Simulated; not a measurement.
**ThTi2O6 (database structure): how the settings move a single-point run**

How sensitive is a single-point run of ThTi2O6 (database structure) to its settings? A reference run comes first, then four runs with altered input.

Computed with an electronic-structure code (reference: DFT LDA, plane waves, PAW, scalar-relativistic, no spin polarisation, unless a step's input says otherwise).

**1. The system as given**

Symmetry: C2/m, No. 12, monoclinic system. Conventional cell: a = 9.921 Å, b = 3.862 Å, c = 7.107 Å, α = 90.00°, β = 118.84°, γ = 90.00°. Around Ti (site symmetry m) lie 6 O at 1.85 to 2.22 Å. O (site symmetry m) is surrounded by 3 Ti at 1.96 to 2.22 Å. Around Th (site symmetry 2/m) lie 6 O at 2.37 to 2.38 Å. O (site symmetry m) has 2 Ti at 1.85 to 2.08 Å and 1 Th at 2.37 Å as nearest neighbours. O (site symmetry m) has 1 Ti at 1.85 Å and 2 Th at 2.38 Å as nearest neighbours.

Structure file:

```xyz
9
Lattice="4.9603 1.9312 0.0000 4.9603 -1.9312 0.0000 3.4280 0.0000 -6.2252" Properties=species:S:1:pos:R:3 pbc="T T T"
Ti   10.2303    0.0000   -3.7693
Ti    3.1182    0.0000   -2.4558
O     4.9754    0.0000   -3.6666
O     8.3731    0.0000   -2.5585
Th    0.0000    0.0000    0.0000
O    12.0142    0.0000   -4.2705
O     1.3343    0.0000   -1.9547
O     9.5744    0.0000   -5.4968
O     3.7740    0.0000   -0.7283
```

**2. The reference run**

input.yaml reads:

```yaml
crystal:
  lattice:
    - [4.9602588, 1.93117793, 0.0]
    - [4.9602588, -1.93117793, 0.0]
    - [3.42796203, 0.0, -6.22515004]
  atoms:
    - { symbol: Ti, position: [0.822, 0.822, 0.6055] }
    - { symbol: Ti, position: [0.178, 0.178, 0.3945] }
    - { symbol: O, position: [0.298, 0.298, 0.589] }
    - { symbol: O, position: [0.702, 0.702, 0.411] }
    - { symbol: Th, position: [0.0, 0.0, 0.0] }
    - { symbol: O, position: [0.974, 0.974, 0.686] }
    - { symbol: O, position: [0.026, 0.026, 0.314] }
    - { symbol: O, position: [0.66, 0.66, 0.883] }
    - { symbol: O, position: [0.34, 0.34, 0.117] }
  symmetry: { tolerance: 0.0003 }
kpoints:
  mp_grid: { grid: [5, 5, 3], shift: [0, 0, 0] }
magnetization:
  spin_polarized: false
scf:
  occupations: { method: methfessel_paxton, width: 0.0245 }
hamiltonian:
  pseudopotentials: { kind: paw }
  xc: lda
basis:
  ecutwfc: 420
output:
  forces: true
  stress: true
  eigenvalues: true
```

Started as:

```sh
$ dft run input.yaml --threads 1 --pin off --max-ram 2560MiB --backend cpu --events-out ev --progress --plain --runs-dir out
```

The log of the run, shortened:

```text
Warning: RAYON_NUM_THREADS=1 ignored (pool sized by the plan → 1); use --threads N
[...]
Pseudopotentials: kind: paw
Pseudopotential: Ti, paw, valence charge 12, recommended cutoff 420 eV (normal), Ti.paw
Pseudopotential: O, paw, valence charge 6, recommended cutoff 420 eV (normal), O.paw
Pseudopotential: Th, paw, valence charge 12, recommended cutoff 420 eV (normal), Th.paw
Functional definition: SPW92
[...]
Crystal: 9 atoms, lattice volume = 119.263 Å³
Basis set: ecut = 420 eV, 2335 PW (Γ)
Bands: 45, of which v1, the nominal top of the filled ones, is band 36 counted from 1 (35 counted from 0)
Symmetry: 4 space group operations
Space group: C2/m (ITA 12), of the structure as read, at distance tolerance 1.5e-3 Å
k-points: 24 of 75
[...]
SCF iter   1: F=—  HF=-21119.675910 eV  |F-HF|=—  |Δ(HF+E_count)|=         —  Δρ=1.87e-2  dr2=3.93e-1  ethr=1.77e-3  ⟨swp⟩=6.5  Hψ=4418  notcnv=0
[...]
SCF iter  10: F=-21119.592386 eV  HF=-21119.592386 eV  |F-HF|=4.26e-10  |Δ(HF+E_count)|=   3.93e-8  S|Δr|=    0.00e0  Δρ=2.06e-6  dr2=4.65e-9  ethr=1.39e-10  ⟨swp⟩=3.0  Hψ=4059  notcnv=0
[...]
SCF converged after 10 iterations
Stability not checked: this state was not tested for a lower state beside it, because cold or Methfessel-Paxton smearing, or corrected tetrahedra, fill the levels in a way that the test cannot read (fill_not_monotonic; see scf.lower_state_search)
Free energy (F): -21119.592386 eV
[...]
E sigma→0 (E₀):  -21119.592386 eV
Fermi energy:    9.190863 eV
Step filling:    the computed levels leave a gap of 3.0748 eV = 125.5 smearing widths at the electron count; against every level under it full and every level over it empty, smearing changes F+E_penalty+E_count by +0.00e0 meV and its σ→0 estimate by +0.00e0 meV
[...]
--- Forces (eV/Å), atoms counted from 1 ---
  atom   1  Ti     0.91993016    -0.00000000     0.37311467
  atom   2  Ti    -0.91993016     0.00000000    -0.37311467
  atom   3  O     -1.39491045    -0.00000000     0.25915422
  atom   4  O      1.39491045     0.00000000    -0.25915422
  atom   5  Th     0.00000000     0.00000000     0.00000000
  atom   6  O      0.66224743     0.00000000    -0.66435840
  atom   7  O     -0.66224743    -0.00000000     0.66435840
  atom   8  O     -1.00143740     0.00000000    -0.50202487
[...]
--- Stress (GPa, compression-positive) ---
      -13.419357      -0.000000       1.712576
       -0.000000     -11.244909       0.000000
        1.712576       0.000000      -9.381434
  P = ⅓ Tr σ = -11.3486 GPa (-113.486 kbar)
--- Band table (eV; the first three rows and the last of 24) ---
[...]
```

Wall time 4.2 s (1 thread of AMD EPYC 9R45 (Zen 5), shared host); peak memory 0.49 GiB.

**3. Variant: ecutwfc 500 eV**

input.yaml: that of step 2 with these lines changed.

```diff
@@ -26,3 +26,3 @@
 basis:
-  ecutwfc: 420
+  ecutwfc: "500 eV"
 output:
```

Started as:

```sh
$ dft run input.yaml --threads 1 --pin off --max-ram 2560MiB --backend cpu --events-out ev --progress --plain --runs-dir out
```

The log of the run, shortened:

```text
Warning: RAYON_NUM_THREADS=1 ignored (pool sized by the plan → 1); use --threads N
[...]
[... 5 set-up lines as earlier in the session ...]
[...]
Crystal: 9 atoms, lattice volume = 119.263 Å³
Basis set: ecut = 500 eV, 3013 PW (Γ)
Bands: 45, of which v1, the nominal top of the filled ones, is band 36 counted from 1 (35 counted from 0)
[... 2 set-up lines as earlier in the session ...]
k-points: 24 of 75
[...]
SCF iter   1: F=—  HF=-21119.725572 eV  |F-HF|=—  |Δ(HF+E_count)|=         —  Δρ=1.85e-2  dr2=3.86e-1  ethr=1.77e-3  ⟨swp⟩=6.7  Hψ=4465  notcnv=0
[...]
Fermi energy:    9.191564 eV
Step filling:    the computed levels leave a gap of 3.0750 eV = 125.5 smearing widths at the electron count; against every level under it full and every level over it empty, smearing changes F+E_penalty+E_count by +0.00e0 meV and its σ→0 estimate by +0.00e0 meV
[...]
--- Forces (eV/Å), atoms counted from 1 ---
  atom   1  Ti     0.91901013    -0.00000000     0.37374611
  atom   2  Ti    -0.91901013     0.00000000    -0.37374611
  atom   3  O     -1.39603645    -0.00000000     0.25847752
  atom   4  O      1.39603645     0.00000000    -0.25847752
  atom   5  Th     0.00000000     0.00000000     0.00000000
  atom   6  O      0.66351144     0.00000000    -0.66832459
  atom   7  O     -0.66351144    -0.00000000     0.66832459
  atom   8  O     -1.00309029     0.00000000    -0.50340723
[...]
--- Stress (GPa, compression-positive) ---
      -13.403401      -0.000000       1.715325
       -0.000000     -11.237083       0.000000
        1.715325       0.000000      -9.377446
  P = ⅓ Tr σ = -11.3393 GPa (-113.393 kbar)
--- Band table (eV; the first three rows and the last of 24) ---
[...]
```

Run time: 5.1 s. Hardware: 1 thread of AMD EPYC 9R45 (Zen 5), shared host; peak memory 0.52 GiB.

Changing the cutoff moves the energy by -5.7 meV/atom. More plane waves (500 against 420 eV) lower the energy, so the reference carries about that much basis error.

**4. Changing settings: symmetry.detect false, occupations.method gaussian, occupations.width 0.3, ecutwfc 40.4 Ry, tolerance left out**

input.yaml: that of step 2 with these lines changed.

```diff
@@ -15,3 +15,3 @@
     - { symbol: O, position: [0.34, 0.34, 0.117] }
-  symmetry: { tolerance: 0.0003 }
+  symmetry: { detect: false }
 kpoints:
@@ -21,3 +21,3 @@
 scf:
-  occupations: { method: methfessel_paxton, width: 0.0245 }
+  occupations: { method: gaussian, width: 0.3 }
 hamiltonian:
@@ -26,3 +26,3 @@
 basis:
-  ecutwfc: 420
+  ecutwfc: "40.4 Ry"
 output:
```

Started as:

```sh
$ dft run input.yaml --threads 1 --pin off --max-ram 2560MiB --backend cpu --events-out ev --progress --plain --runs-dir out
```

The log of the run, shortened:

```text
Warning: RAYON_NUM_THREADS=1 ignored (pool sized by the plan → 1); use --threads N
[...]
[... 5 set-up lines as earlier in the session ...]
[...]
Crystal: 9 atoms, lattice volume = 119.263 Å³
Basis set: ecut = 549.6700021689576 eV, 3511 PW (Γ)
Bands: 45, of which v1, the nominal top of the filled ones, is band 36 counted from 1 (35 counted from 0)
Symmetry: 1 space group operations
k-points: 38 of 75 (time reversal used)
[...]
SCF iter   1: F=—  HF=-21119.727653 eV  |F-HF|=—  |Δ(HF+E_count)|=         —  Δρ=1.85e-2  dr2=3.86e-1  ethr=1.77e-3  ⟨swp⟩=4.2  Hψ=6403  notcnv=0
[...]
SCF iter  10: F=-21119.645910 eV  HF=-21119.645910 eV  |F-HF|=1.09e-10  |Δ(HF+E_count)|=   2.48e-8  Δρ=1.89e-6  dr2=3.96e-9  ethr=1.39e-10  ⟨swp⟩=12.5  Hψ=7081  notcnv=0
[...]
SCF converged after 10 iterations
Free energy (F): -21119.645910 eV
[...]
E sigma→0 (E₀):  -21119.645910 eV
Fermi energy:    9.196585 eV
[...]
--- Forces (eV/Å), atoms counted from 1 ---
  atom   1  Ti     0.91890853    -0.00000032     0.37391262
  atom   2  Ti    -0.91891003    -0.00000002    -0.37391111
  atom   3  O     -1.39606505     0.00000019     0.25852422
  atom   4  O      1.39606393    -0.00000001    -0.25852372
  atom   5  Th     0.00000007    -0.00000023     0.00000072
  atom   6  O      0.66361150     0.00000001    -0.66818054
  atom   7  O     -0.66360792    -0.00000001     0.66818020
  atom   8  O     -1.00316627     0.00000008    -0.50342542
[...]
--- Stress (GPa, compression-positive) ---
      -13.405179      -0.000000       1.715503
       -0.000000     -11.239918       0.000000
        1.715503       0.000000      -9.379641
  P = ⅓ Tr σ = -11.3416 GPa (-113.416 kbar)
--- Band table (eV; the first three rows and the last of 38) ---
[...]
```

Wall time 13 s (1 thread of AMD EPYC 9R45 (Zen 5), shared host); peak memory 0.57 GiB.

Changing the use of symmetry, smearing and cutoff moves the energy by -5.9 meV/atom (σ→0 values). Cost: 13 s against 4.2 s. 

**5. Again, with occupations.width 0.3**

input.yaml: that of step 2 with these lines changed.

```diff
@@ -21,3 +21,3 @@
 scf:
-  occupations: { method: methfessel_paxton, width: 0.0245 }
+  occupations: { method: methfessel_paxton, width: 0.3 }
 hamiltonian:
```

Started as:

```sh
$ dft run input.yaml --threads 1 --pin off --max-ram 2560MiB --backend cpu --events-out ev --progress --plain --runs-dir out
```

The log of the run, shortened:

```text
Warning: RAYON_NUM_THREADS=1 ignored (pool sized by the plan → 1); use --threads N
[...]
[... 5 set-up lines as earlier in the session ...]
[...]
Crystal: 9 atoms, lattice volume = 119.263 Å³
Basis set: ecut = 420 eV, 2335 PW (Γ)
Bands: 45, of which v1, the nominal top of the filled ones, is band 36 counted from 1 (35 counted from 0)
[... 2 set-up lines as earlier in the session ...]
k-points: 24 of 75
[...]
SCF iter   1: F=—  HF=-21119.675985 eV  |F-HF|=—  |Δ(HF+E_count)|=         —  Δρ=1.87e-2  dr2=3.93e-1  ethr=1.77e-3  ⟨swp⟩=4.0  Hψ=4032  notcnv=0
[...]
Fermi energy:    9.196262 eV
Step filling:    the computed levels leave a gap of 3.0748 eV = 10.2 smearing widths at the electron count; against every level under it full and every level over it empty, smearing changes F+E_penalty+E_count by +5.11e-11 meV and its σ→0 estimate by -6.52e-10 meV
[...]
--- Forces (eV/Å), atoms counted from 1 ---
  atom   1  Ti     0.91992209    -0.00000000     0.37311716
  atom   2  Ti    -0.91992209     0.00000000    -0.37311716
  atom   3  O     -1.39491069    -0.00000000     0.25915409
  atom   4  O      1.39491069     0.00000000    -0.25915409
  atom   5  Th    -0.00000000     0.00000000     0.00000000
  atom   6  O      0.66224786     0.00000000    -0.66436207
  atom   7  O     -0.66224786    -0.00000000     0.66436207
  atom   8  O     -1.00143924     0.00000000    -0.50202885
[...]
--- Stress (GPa, compression-positive) ---
      -13.419334      -0.000000       1.712583
       -0.000000     -11.244936       0.000000
        1.712583       0.000000      -9.381398
  P = ⅓ Tr σ = -11.3486 GPa (-113.486 kbar)
--- Band table (eV; the first three rows and the last of 24) ---
[...]
```

Wall time 4.2 s (1 thread of AMD EPYC 9R45 (Zen 5), shared host); peak memory 0.47 GiB.

The changed input (smearing) leaves the energy the same to the digits printed.

**6. Changing settings: occupations.method fermi_dirac, occupations.width 0.1, ecutwfc 800 eV**

input.yaml: that of step 2 with these lines changed.

```diff
@@ -21,3 +21,3 @@
 scf:
-  occupations: { method: methfessel_paxton, width: 0.0245 }
+  occupations: { method: fermi_dirac, width: 0.1 }
 hamiltonian:
@@ -26,3 +26,3 @@
 basis:
-  ecutwfc: 420
+  ecutwfc: "800 eV"
 output:
@@ -31 +31,5 @@
   eigenvalues: true
+  write_density: true
+  write_potential: true
+  elf: true
+  volumetric_format: npy
```

Started as:

```sh
$ dft run input.yaml --threads 1 --pin off --max-ram 2560MiB --backend cpu --events-out ev --progress --plain --runs-dir out
```

The log of the run, shortened:

```text
Warning: RAYON_NUM_THREADS=1 ignored (pool sized by the plan → 1); use --threads N
[...]
[... 5 set-up lines as earlier in the session ...]
[...]
Crystal: 9 atoms, lattice volume = 119.263 Å³
Basis set: ecut = 800 eV, 6133 PW (Γ)
Bands: 45, of which v1, the nominal top of the filled ones, is band 36 counted from 1 (35 counted from 0)
[... 2 set-up lines as earlier in the session ...]
k-points: 24 of 75
[...]
SCF iter   1: F=—  HF=-21119.732866 eV  |F-HF|=—  |Δ(HF+E_count)|=         —  Δρ=1.85e-2  dr2=3.86e-1  ethr=1.77e-3  ⟨swp⟩=5.0  Hψ=4248  notcnv=0
[...]
SCF converged after 10 iterations
Free energy (F): -21119.650898 eV
[...]
E sigma→0 (E₀):  -21119.650898 eV
Entropy (-TS):   -0.000000 eV (-0.000 meV/atom)
Fermi energy:    9.223461 eV
[...]
--- Forces (eV/Å), atoms counted from 1 ---
  atom   1  Ti     0.91909228    -0.00000000     0.37319598
  atom   2  Ti    -0.91909228     0.00000000    -0.37319598
  atom   3  O     -1.39603375    -0.00000000     0.25834766
  atom   4  O      1.39603375     0.00000000    -0.25834766
  atom   5  Th    -0.00000000     0.00000000     0.00000000
  atom   6  O      0.66294049     0.00000000    -0.66819084
  atom   7  O     -0.66294049    -0.00000000     0.66819084
  atom   8  O     -1.00303080     0.00000000    -0.50262497
[...]
--- Stress (GPa, compression-positive) ---
      -13.412888      -0.000000       1.715054
       -0.000000     -11.251267       0.000000
        1.715054       0.000000      -9.387238
  P = ⅓ Tr σ = -11.3505 GPa (-113.505 kbar)
--- Band table (eV; the first three rows and the last of 24) ---
[...]
```

It took 13 s on 1 thread of AMD EPYC 9R45 (Zen 5), shared host; peak memory 0.67 GiB.

Changing the smearing and cutoff moves the energy by -6.5 meV/atom (σ→0 values).

**7. All runs together**

| run | ending | energy change | pressure (GPa) | gap (eV) | force (eV/Å) | cycles | time |
| --- | --- | --- | --- | --- | --- | --- | --- |
| reference | converged | 0 | -11.3 | 3.07 | 1.42 | 10 | 4.2 s |
| 1: ecutwfc 500 eV | converged | -5.7 meV/atom | -11.3 | 3.07 | 1.42 | 10 | 5.1 s |
| 2: symmetry.detect false, occupations.method gaussian, occupations.width 0.3, ecutwfc 40.4 Ry, tolerance left out | converged | -5.9 meV/atom (σ→0) | -11.3 | 3.07 | 1.42 | 10 | 13 s |
| 3: occupations.width 0.3 | converged | 0.0 meV/atom (σ→0) | -11.3 | 3.07 | 1.42 | 10 | 4.2 s |
| 4: occupations.method fermi_dirac, occupations.width 0.1, ecutwfc 800 eV | converged | -6.5 meV/atom (σ→0) | -11.4 | 3.07 | 1.42 | 10 | 13 s |

Times don't compare one to one where runs were asked for different outputs or read a saved state (see the inputs); cycles may leave out searches for a lower state.

Residual by cycle in the longest SCF loop of each run; runs are numbered as in the table. The quantity is the density residual dr2, in eV.

```csv
cycle,reference,run 1,run 2,run 3,run 4
1,0.393,0.386,0.386,0.393,0.386
2,0.0877,0.0846,0.085,0.0878,0.0854
3,0.00724,0.00762,0.00769,0.00726,0.00771
4,8.6e-4,8.7e-4,8.6e-4,8.6e-4,8.6e-4
5,2.2e-4,2.0e-4,2.0e-4,2.2e-4,2.0e-4
6,3.1e-5,3.2e-5,3.1e-5,3.0e-5,3.1e-5
7,3.0e-6,2.8e-6,2.2e-6,2.4e-6,2.2e-6
8,3.9e-7,2.9e-7,4.7e-7,4.6e-7,4.6e-7
9,2.4e-7,2.2e-7,1.6e-7,1.9e-7,1.7e-7
10,4.7e-9,4.8e-9,4.0e-9,5.0e-9,3.8e-9
```

The pressure spans -11.4 to -11.3 GPa over the reference and the converged variants that are taken as comparable (the table has all). The gap of the reference lacks spin-orbit coupling, though the cell holds Th.

The reference is no final answer either: spin-orbit coupling, which can shrink the gap with elements this heavy, is left out.

These are semilocal Kohn-Sham gaps, which aren't the measured quantity.
